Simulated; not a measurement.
# Co3Ge2: lattice vibrations and screening, part 2 of 4

Aim: for Co3Ge2, find the equilibrium cell, tighten the relaxation for response calculations and get the zone-centre modes.

DFT LDA, scalar-relativistic, plane waves, PAW. Earlier steps stand in the parts before.

**4. Full relaxation**

input.yaml

```yaml
crystal:
  lattice:
    - [3.8240383487, 0.0, 0.0]
    - [-1.9120191743, 3.311714355, 0.0]
    - [0.0, 0.0, 4.7661795896]
  atoms:
    - { symbol: Co, position: [0.6666666667, 0.3333333333, 0.2437779194], spin: 0.61 }
    - { symbol: Co, position: [0.6666666667, 0.3333333333, 0.7562220806], spin: 0.61 }
    - { symbol: Co, position: [0.0, 0.0, 0.5], spin: 0.34 }
    - { symbol: Ge, position: [0.0, 0.0, 0.0] }
    - { symbol: Ge, position: [0.3333333333, 0.6666666667, 0.5] }
basis:
  ecutwfc: 420
kpoints:
  mp_grid: { grid: [12, 12, 8] }
hamiltonian:
  xc: lda
scf:
  occupations: { method: gaussian, width: 0.1 }
output:
  forces: true
  stress: true
  eigenvalues: true
  populations: true
  write_density: true
  write_potential: true
  elf: true
  volumetric_format: npy
magnetization:
  spin_polarized: true
relax:
  adjacent_minimum: "off"
  f_tol: 0.005
  max_steps: 80
  cell: { stress_tol: 0.05 }
```

Run with:

```bash
$ dft run input.yaml --threads 2 --pin off --max-ram 6144MiB --backend cpu --events-out ev --progress --plain --runs-dir out
```

Log:

```text
Warning: RAYON_NUM_THREADS=2 ignored (pool sized by the plan → 2); use --threads N
Engine: dft, x86_64-unknown-linux-gnu
Pseudopotentials: kind: paw
Pseudopotential: Co, paw, valence charge 17, recommended cutoff 420 eV (normal), Co.paw
Pseudopotential: Ge, paw, valence charge 14, recommended cutoff 420 eV (normal), Ge.paw
Functional definition: SPW92
  exchange = slater_x
  correlation = pw_c
Crystal: 5 atoms, lattice volume = 60.359 Å³
Basis set: ecut = 420 eV, 1167 PW (Γ)
Bands: 49, of which v1, the nominal top of the filled ones, is band 40 counted from 1 (39 counted from 0)
Symmetry: 12 space group operations
Space group: P-6m2 (ITA 187), of the structure as read, at distance tolerance 3.9e-5 Å
Magnetic group: BNS 187.209 (UNI 1439), of the structure as read, at distance tolerance 3.9e-5 Å
k-points: 95 of 1152 (time reversal used)
Non-local potential: Co, projectors of the file, l = 0: 3, l = 1: 2, l = 2: 3, l = 3: 1
Non-local potential: Ge, projectors of the file, l = 0: 2, l = 1: 2, l = 2: 3, l = 3: 1
PAW form: soft (Blöchl's): semilocal exchange-correlation on the pseudo side does not see the compensation charge
PAW frozen core: Co, regenerated for the run's functional, and the local potential with it (the file was generated under x = pbe(κ = 0.804, μ = 0.2195149727645171), c = pbe(β = 0.06672455060314922))
PAW frozen core: Ge, regenerated for the run's functional, and the local potential with it (the file was generated under x = pbe(κ = 0.804, μ = 0.2195149727645171), c = pbe(β = 0.06672455060314922))
PAW one-centre angular grid: Co, 590 points (default); XC on 64 Gauss nodes
PAW one-centre angular grid: Ge, 590 points (default); XC on 64 Gauss nodes
Initial density: superposition of atomic densities (chi_scale 0.1, normalization cell)
Starting moments: Σ|m| = 1.56 μB on 3 of 5 sites
Initial wavefunctions: pseudopotential atomic-orbital guess
Functional: x = slater, c = lda
SCF iter   1: F=—  HF=-23616.429692 eV  |F-HF|=—  |Δ(HF+E_count)|=         —  Δρ=5.26e-2 (↑3.63e-2 ↓5.26e-2)  dr2=2.73e0  dr2_m=6.61e-2  M=1.548 μB ∫|m|=1.673 μB  β_m=0.30  ethr=3.10e-3  ⟨swp⟩=6.0  Hψ=30065  notcnv=0  defer=91
Mixer restart at iter 1: flushing history
preconditioner: auto → Kerker (q_TF=auto, 2.853 Å⁻¹)  [metal: Δε(μ)=0.000 eV  Ē_g=15.123 eV  σ=0.100 eV  W_gap=0.00  n_scr=22 (ndim 8)  ℏωp=35.4 eV  f_vac=0.000  D(μ)=5.44/eV (n_scr^D=72)]
spin=Collinear: Kerker preconditioning applied to the charge; magnetization (m = ρ↑ − ρ↓) channel mixes plain (no charge-response kernel on spin).
SCF iter   2: F=—  HF=-23616.454020 eV  |F-HF|=—  |Δ(HF+E_count)|=   2.43e-2  Δρ=2.11e-2 (↑2.04e-2 ↓2.11e-2)  dr2=1.44e0  dr2_m=4.57e-2  M=1.556 μB ∫|m|=1.699 μB  β_m=0.34  ethr=3.10e-3  ⟨swp⟩=2.3  Hψ=13422  notcnv=0  defer=599
SCF iter   3: F=—  HF=-23618.298632 eV  |F-HF|=—  |Δ(HF+E_count)|=    1.84e0  Δρ=2.08e-2 (↑2.08e-2 ↓1.77e-2)  dr2=1.54e0  dr2_m=2.11e-2  M=1.533 μB ∫|m|=1.695 μB  β_m=0.37  ethr=1.83e-3  ⟨swp⟩=2.0  Hψ=10386  notcnv=0  defer=601
SCF iter   4: F=—  HF=-23620.193431 eV  |F-HF|=—  |Δ(HF+E_count)|=    1.89e0  Δρ=1.44e-2 (↑1.44e-2 ↓1.40e-2)  dr2=1.00e0  dr2_m=3.60e-3  M=1.471 μB ∫|m|=1.658 μB  β_m=0.40  ethr=1.83e-3  ⟨swp⟩=2.0  Hψ=12019  notcnv=0  defer=598
SCF iter   5: F=—  HF=-23620.775585 eV  |F-HF|=—  |Δ(HF+E_count)|=   5.82e-1  Δρ=1.24e-2 (↑1.24e-2 ↓1.12e-2)  dr2=2.38e-1  dr2_m=6.61e-4  M=1.387 μB ∫|m|=1.590 μB  β_m=0.51  ethr=1.27e-3  ⟨swp⟩=2.9  Hψ=14488  notcnv=0  defer=600
SCF iter   6: F=—  HF=-23620.547958 eV  |F-HF|=—  |Δ(HF+E_count)|=         —  Δρ=1.72e-2 (↑1.72e-2 ↓6.09e-3)  dr2=1.43e-1  dr2_m=2.79e-2  M=1.224 μB ∫|m|=1.420 μB  β_m=0.51  ethr=3.01e-4  ⟨swp⟩=2.1  Hψ=14976  notcnv=0  defer=590
Mixer restart at iter 6: flushing history
SCF iter   7: F=—  HF=-23620.677011 eV  |F-HF|=—  |Δ(HF+E_count)|=   1.29e-1  Δρ=5.81e-3 (↑5.81e-3 ↓2.70e-3)  dr2=2.49e-2  dr2_m=4.82e-3  M=1.244 μB ∫|m|=1.434 μB  β_m=0.66  ethr=1.82e-4  ⟨swp⟩=2.0  Hψ=13272  notcnv=0  defer=590
SCF iter   8: F=—  HF=-23620.716937 eV  |F-HF|=—  |Δ(HF+E_count)|=   3.99e-2  Δρ=6.19e-3 (↑6.19e-3 ↓5.90e-3)  dr2=6.58e-2  dr2_m=4.62e-5  M=1.264 μB ∫|m|=1.445 μB  β_m=0.63  ethr=3.15e-5  ⟨swp⟩=2.0  Hψ=16466  notcnv=0  defer=590
SCF iter   9: F=—  HF=-23620.713115 eV  |F-HF|=—  |Δ(HF+E_count)|=   3.82e-3  Δρ=1.82e-3 (↑1.82e-3 ↓1.41e-3)  dr2=2.70e-3  dr2_m=3.65e-4  M=1.273 μB ∫|m|=1.454 μB  β_m=0.79  ethr=3.15e-5  ⟨swp⟩=2.0  Hψ=18028  notcnv=0  defer=590
SCF iter  10: F=—  HF=-23620.714215 eV  |F-HF|=—  |Δ(HF+E_count)|=   1.10e-3  Δρ=4.50e-4 (↑4.50e-4 ↓4.20e-4)  dr2=3.64e-4  dr2_m=1.42e-6  M=1.270 μB ∫|m|=1.452 μB  β_m=0.90  ethr=3.42e-6  ⟨swp⟩=2.0  Hψ=18775  notcnv=0  defer=590
SCF iter  11: F=—  HF=-23620.714277 eV  |F-HF|=—  |Δ(HF+E_count)|=   6.16e-5  Δρ=7.52e-4 (↑6.92e-4 ↓7.52e-4)  dr2=8.23e-4  dr2_m=9.39e-7  M=1.271 μB ∫|m|=1.452 μB  β_m=0.68  ethr=4.61e-7  ⟨swp⟩=2.0  Hψ=16851  notcnv=0  defer=590
SCF iter  12: F=—  HF=-23620.714164 eV  |F-HF|=—  |Δ(HF+E_count)|=   1.13e-4  Δρ=1.60e-4 (↑1.60e-4 ↓1.59e-4)  dr2=6.10e-5  dr2_m=7.64e-7  M=1.269 μB ∫|m|=1.450 μB  β_m=0.83  ethr=4.61e-7  ⟨swp⟩=2.0  Hψ=16862  notcnv=0  defer=590
SCF iter  13: F=—  HF=-23620.714161 eV  |F-HF|=—  |Δ(HF+E_count)|=   3.19e-6  Δρ=1.17e-4 (↑1.06e-4 ↓1.17e-4)  dr2=2.71e-5  dr2_m=1.67e-7  M=1.269 μB ∫|m|=1.450 μB  β_m=0.85  ethr=7.72e-8  ⟨swp⟩=2.0  Hψ=16825  notcnv=0  defer=590
SCF iter  14: F=—  HF=-23620.714163 eV  |F-HF|=—  |Δ(HF+E_count)|=   2.05e-6  Δρ=6.40e-5 (↑6.18e-5 ↓6.40e-5)  dr2=8.63e-6  dr2_m=4.04e-8  M=1.268 μB ∫|m|=1.450 μB  β_m=0.86  ethr=3.43e-8  ⟨swp⟩=2.0  Hψ=12952  notcnv=0  defer=590
SCF iter  15: F=—  HF=-23620.714163 eV  |F-HF|=—  |Δ(HF+E_count)|=   6.57e-8  Δρ=3.40e-5 (↑3.40e-5 ↓2.95e-5)  dr2=1.76e-6  dr2_m=3.61e-9  M=1.268 μB ∫|m|=1.449 μB  β_m=0.93  ethr=1.09e-8  ⟨swp⟩=2.0  Hψ=14502  notcnv=0  defer=590
SCF iter  16: F=—  HF=-23620.714163 eV  |F-HF|=—  |Δ(HF+E_count)|=   4.33e-8  Δρ=3.10e-5 (↑1.93e-5 ↓3.10e-5)  dr2=1.04e-6  dr2_m=2.89e-8  M=1.268 μB ∫|m|=1.449 μB  β_m=0.96  ethr=2.22e-9  ⟨swp⟩=2.0  Hψ=14545  notcnv=0  defer=590
SCF iter  17: F=—  HF=-23620.714163 eV  |F-HF|=—  |Δ(HF+E_count)|=   3.36e-8  Δρ=1.10e-5 (↑1.10e-5 ↓7.68e-6)  dr2=1.75e-7  dr2_m=1.61e-9  M=1.268 μB ∫|m|=1.450 μB  β_m=0.89  ethr=1.32e-9  ⟨swp⟩=2.0  Hψ=11647  notcnv=0  defer=590
SCF iter  18: F=—  HF=-23620.714163 eV  |F-HF|=—  |Δ(HF+E_count)|=   2.27e-8  Δρ=6.74e-6 (↑4.85e-6 ↓6.74e-6)  dr2=5.28e-8  dr2_m=6.21e-10  M=1.268 μB ∫|m|=1.450 μB  β_m=0.75  ethr=2.21e-10  ⟨swp⟩=2.0  Hψ=12324  notcnv=0  defer=590
SCF iter  19: F=-23620.714163 eV  HF=-23620.714163 eV  |F-HF|=4.82e-8  |Δ(HF+E_count)|=   2.99e-9  Δρ=5.94e-6 (↑4.69e-6 ↓5.94e-6)  dr2=5.29e-8  dr2_m=2.49e-10  M=1.268 μB ∫|m|=1.450 μB  ethr=6.68e-11  ⟨swp⟩=12.1  Hψ=55009  notcnv=0
SCF 1 converged in 19 iterations: F = -23620.714163 eV  dr2 = 5.29e-8
relax step   1: F+E_penalty+E_count = -23620.71416250 eV  Δ(F+E_penalty+E_count) = +0.000e0 eV  max|allowed force component| = 1.661e-2 eV/Å  Δτ_max = 0.0000 Å  P = -0.157 GPa  Ω = 60.359 Å³  (19 SCF iters, dr2 threshold 1.00e-7 eV, accepted)
[... 15 lines left out ...]
relax step   2: F+E_penalty+E_count = -23620.71423578 eV  Δ(F+E_penalty+E_count) = -7.328e-5 eV  max|allowed force component| = 1.358e-2 eV/Å  Δτ_max = 0.0002 Å  P = -0.065 GPa  Ω = 60.332 Å³  energy of the carried Pulay correction = +2.792e-5 eV  (7 SCF iters, dr2 threshold 1.44e-7 eV, accepted)
[... 13 lines left out ...]
relax step   3: F+E_penalty+E_count = -23620.71428586 eV  Δ(F+E_penalty+E_count) = -5.008e-5 eV  max|allowed force component| = 1.187e-3 eV/Å  Δτ_max = 0.0008 Å  P = -0.001 GPa  Ω = 60.313 Å³  energy of the carried Pulay correction = +4.799e-5 eV  (8 SCF iters, dr2 threshold 3.46e-8 eV, accepted)
[... 17 lines left out ...]
relax step   4: F+E_penalty+E_count = -23620.71422891 eV  Δ(F+E_penalty+E_count) = +5.696e-5 eV  max|allowed force component| = 1.220e-3 eV/Å  Δτ_max = 0.0000 Å  P = -0.003 GPa  Ω = 60.313 Å³  stress off target by 1.22e-2 GPa  SCF on the basis re-selected at this cell (its energy is not comparable with the rows above)  (11 SCF iters)
basis re-selected at this cell: Δ(F+E_penalty+E_count) = +5.696e-5 eV, ΔP = -0.002 GPa vs the last step (what re-selecting the basis moved, of the pressure what is left beyond the Pulay correction that the steps carried, after the strain that the cell walked since its last selection, with what the two solves' SCF thresholds leave and, on support functions, any second-order correction that the steps lacked; it is no measure of the basis error at this ecutwfc). This SCF's stress stands 1.22e-2 GPa from its target on what of the cell is left free (relax.cell.stress_tol is 5.00e-2 GPa) and its largest allowed force component is 1.22e-3 eV/Å (relax.f_tol is 5.00e-3 eV/Å): within both
SCF converged after 11 iterations
Magnetization: 1.2490 μB (40.1245 up, 38.8755 down)
Absolute magnetization: 1.4279 μB (∫|ρ↑−ρ↓|, with the PAW one-centre terms)
Spin contamination: 0.0166 ħ² per cell (⟨S²⟩ above its minimum at these occupations)
Per-site moments (μB) at R_I (Å): [(0.5164244515568153, 0.959897864309451), (0.5164244515568154, 0.959897864309451), (0.2801289590414164, 0.9101522182298099), (-0.015902520340004563, 0.9834935579329972), (-0.013033476674144702, 0.9101522182298099)]
Free energy (F): -23620.714229 eV
Harris-Foulkes:  -23620.714229 eV  (|F-HF|=3.64e-12)
Internal energy: -23620.690433 eV  (E = F + TS)
E sigma→0 (E₀):  -23620.702331 eV
Entropy (-TS):   -0.023796 eV (-4.759 meV/atom)
Fermi energy:    16.840850 eV
--- Per-component energies (eV) ---
  E_band       = -874.167797
  E_kinetic    = 1602.292720
  E_local      = -13466.742049  (includes V_loc(G=0)·N_el)
  E_nonlocal   = 2234.939738
  E_hartree    = 5813.674541
  E_xc         = -628.790205
  E_vxc        = -751.471746  (∫ρ·V_xc dr)
  E_paw        = -8250.613302  (= ΣΔE_a)
  E_vpaw       = -2120.536348  (= ΣTr[D̂ρ^β])
  E_aug_tail   = 0.000765  (compensation charges beyond the density's cutoff)
  E_ewald      = -10930.524044
  E_core_change = 5.071404  (= ΣΔE_core)
  E_smearing   = -0.023796  (= −TS)
  E_closure    = 0.000000  (closes the sum)
  Σ components = -23620.714229   (vs F -23620.714229, Δ=0.00e0)
--- Forces (eV/Å), atoms counted from 1 ---
  atom   1  Co    -0.00000000     0.00000000     0.00121970
  atom   2  Co    -0.00000000     0.00000000    -0.00121970
  atom   3  Co    -0.00000000     0.00000000     0.00000000
  atom   4  Ge     0.00000000    -0.00000000    -0.00000000
  atom   5  Ge    -0.00000000     0.00000000     0.00000000
  max |Σ_I F_I| component: 1.76e-16 eV/Å
--- Stress (GPa, compression-positive) ---
        0.002197       0.000000       0.000000
        0.000000       0.002197      -0.000000
        0.000000      -0.000000      -0.012238
  P = ⅓ Tr σ = -0.0026 GPa (-0.026 kbar)
--- Band table (eV; the first three rows and the last of 190) ---
  k-point 0 ↑: bands = ["-77.3948", "-77.3406", "-77.3121", "-41.4154", "-41.1642", "-41.1642", "-41.1457", "-41.0809", "-40.9296", "-40.9296", "-40.9129", "-40.9129", "-7.7669", "-7.7289", "-7.7289", "-7.6756", "-7.6756", "-7.5798", "-7.5523", "-7.5523", "-7.5493", "-7.5493", "4.0679", "8.8590", "11.1027", "12.0707", "12.0707", "13.4056", "13.9720", "13.9720", "13.9746", "13.9746", "14.9297", "14.9297", "16.0470", "16.0470", "16.2819", "16.6327", "16.6327", "17.9497", "19.5907", "19.5907", "20.5355", "21.2575", "21.2575", "21.6299", "23.5466", "23.8023", "23.8023"]
[... 3 lines left out ...]
--- Relaxed structure (3 steps of the walk, 3 accepted, 1 SCFs on fresh bases) ---
  F+E_penalty+E_count = -23620.71422891 eV   max|allowed force component| = 1.220e-3 eV/Å   (the final SCF, on the basis selected at the relaxed cell)
  cell:  # Å, volume = 60.3128 Å³
    - [3.821648205080115, -2.8849440871950415e-11, -8.085555636702928e-32]
    - [-1.9108241025150732, 3.3096444299410064, 9.064052150774164e-21]
    - [-2.301069903139393e-33, 1.3044875170028418e-20, 4.768453614220593]
  atoms:
    - { symbol: Co, position: [0.6666666666666665, 0.33333333333333326, 0.24400207214546027] }
    - { symbol: Co, position: [0.6666666666666665, 0.33333333333333326, 0.7559979278545395] }
    - { symbol: Co, position: [-2.3684757860264055e-17, -1.480297366145334e-17, 0.49999999999999994] }
    - { symbol: Ge, position: [-2.3684757860264052e-17, -1.480297366145334e-17, -2.6054905304751756e-34] }
    - { symbol: Ge, position: [0.33333333333333326, 0.6666666666666666, 0.49999999999999994] }
--- Löwdin populations: 5 sites ---
  site symbol       q [e]    m [muB]
     0     Co     16.5829     0.5245
     1     Co     16.5829     0.5245
     2     Co     16.6501     0.2854
     3     Ge     14.3558    -0.0308
     4     Ge     14.3243    -0.0337
  spilling = 0.006380 (of n_electrons = 79.000000)
```

Run time: 2.6 min. Hardware: 2 threads of Oxide Virtual Turin-like (Zen 5), shared host; peak memory 0.7 GiB.

Step by step:

```
step  energy from step 1 (eV/cell)  largest force component (eV/Å)  pressure (GPa)  volume (Å³)
   1                        0.0000                          0.0166           -0.16        60.36
   2                       -0.0001                          0.0136           -0.06        60.33
   3                       -0.0001                          0.0012            0.00        60.31
   4                       -0.0001                          0.0012            0.00        60.31
```

Step 1 is the start. Step 4 repeats the geometry before it on a plane-wave basis chosen anew for that cell, so its energy need not be comparable with the rows above.

|  | before | after | change |
| --- | --- | --- | --- |
| a (Å) | 3.824 | 3.822 | -0.1 % |
| b (Å) | 3.824 | 3.822 | -0.1 % |
| c (Å) | 4.766 | 4.768 | 0.0 % |
| volume (Å³/atom) | 12.07 | 12.06 | -0.1 % |
| shortest distance (Å) | 2.208 | 2.206 | -0.1 % |
| space group (0.01 Å) | P-6m2 | P-6m2 | same |

Forces and stress were held to the start's 12 operations: a distortion of lower symmetry was not tested.

Per atom:

```csv
atom,moment in the atom's sphere (μB),Löwdin electrons
Co1,0.52,16.58
Co2,0.52,16.58
Co3,0.28,16.65
Ge4,-0.02,14.36
Ge5,-0.01,14.32
```

The Löwdin counts miss 0.50 of the 79 electrons, which the atomic orbitals do not span, so they are no charges.

Density in a lattice plane of the grid's cell (edges 3.82 and 4.77 Å, at 1.000 of the third edge), which holds Co and Ge.

Values in e/Å³, 12 rows by 10 columns:
```
10.04  3.02  0.59  0.28  0.19  0.17  0.19  0.28  0.59  3.02
 0.74  0.58  0.36  0.25  0.22  0.23  0.22  0.25  0.36  0.58
 0.39  0.37  0.29  0.25  0.28  0.31  0.27  0.26  0.29  0.37
 1.13  0.73  0.36  0.29  0.32  0.35  0.32  0.29  0.36  0.73
13.89  5.05  0.81  0.37  0.36  0.38  0.36  0.37  0.81  5.05
56.97 15.25  1.36  0.42  0.37  0.40  0.38  0.41  1.36 15.25
13.89  5.05  0.81  0.37  0.36  0.38  0.36  0.37  0.81  5.05
 1.13  0.73  0.36  0.29  0.32  0.35  0.32  0.29  0.36  0.73
 0.39  0.37  0.29  0.25  0.28  0.31  0.27  0.26  0.29  0.37
 0.74  0.58  0.36  0.25  0.22  0.23  0.22  0.25  0.36  0.58
10.04  3.02  0.59  0.28  0.19  0.17  0.19  0.28  0.59  3.02
56.69 11.34  0.81  0.27  0.16  0.14  0.16  0.27  0.81 11.34
```
Columns run along the first of these edges and rows up along the second, over one cell in 10 and 12 even steps from the bottom left corner. Atoms in the plane (fractional): Co at (1.00, 0.50), Ge at (1.00, 1.00).

ELF in the same plane.

Values, 12 rows by 10 columns:
```
0.04 0.16 0.37 0.44 0.30 0.23 0.30 0.44 0.38 0.16
0.37 0.39 0.42 0.34 0.19 0.16 0.19 0.34 0.42 0.39
0.36 0.37 0.36 0.28 0.20 0.18 0.20 0.28 0.36 0.37
0.23 0.18 0.21 0.33 0.30 0.28 0.30 0.33 0.21 0.18
0.80 0.49 0.18 0.32 0.42 0.41 0.42 0.32 0.18 0.49
0.98 0.83 0.22 0.30 0.45 0.43 0.45 0.30 0.22 0.83
0.80 0.49 0.18 0.32 0.42 0.41 0.42 0.32 0.18 0.49
0.23 0.18 0.21 0.33 0.30 0.28 0.30 0.33 0.21 0.18
0.36 0.37 0.36 0.28 0.20 0.18 0.20 0.28 0.36 0.37
0.37 0.39 0.42 0.34 0.19 0.16 0.19 0.34 0.42 0.39
0.04 0.16 0.37 0.44 0.30 0.23 0.30 0.44 0.38 0.16
0.30 0.03 0.34 0.45 0.38 0.32 0.38 0.45 0.34 0.03
```
Columns run along the first of these edges and rows up along the second, over one cell in 10 and 12 even steps from the bottom left corner. Atoms in the plane (fractional): Co at (1.00, 0.50), Ge at (1.00, 1.00).

Both are smooth fields of the valence electrons: close to the nuclei they are not physical.

Spin density (up less down) in a lattice plane of the grid's cell (edges 3.82 and 4.77 Å, at 1.000 of the third edge), which holds Co and Ge.

Ten even steps from ' ' (0.00 e/Å³) to '@' (1.27 e/Å³):
```
                                        
                                        
                                        
                                        
                                        
                                        
                                        
....                                  ..
++==..                              ..==
@@**..                              ..**
++==..                              ..==
....                                  ..
                                        
                                        
                                        
                                        
                                        
                                        
                                        
                                        
```
Columns run along the first of these edges and rows up along the second, over one cell in 20 and 20 even steps from the bottom left corner. Atoms in the plane (fractional): Co at (1.00, 0.50), Ge at (1.00, 1.00).

Outside the cores ELF peaks at 0.54 beside Ge, off the lines to its neighbours, 1.2 Å from Ge.

(Part 2 of 4 ends here.)
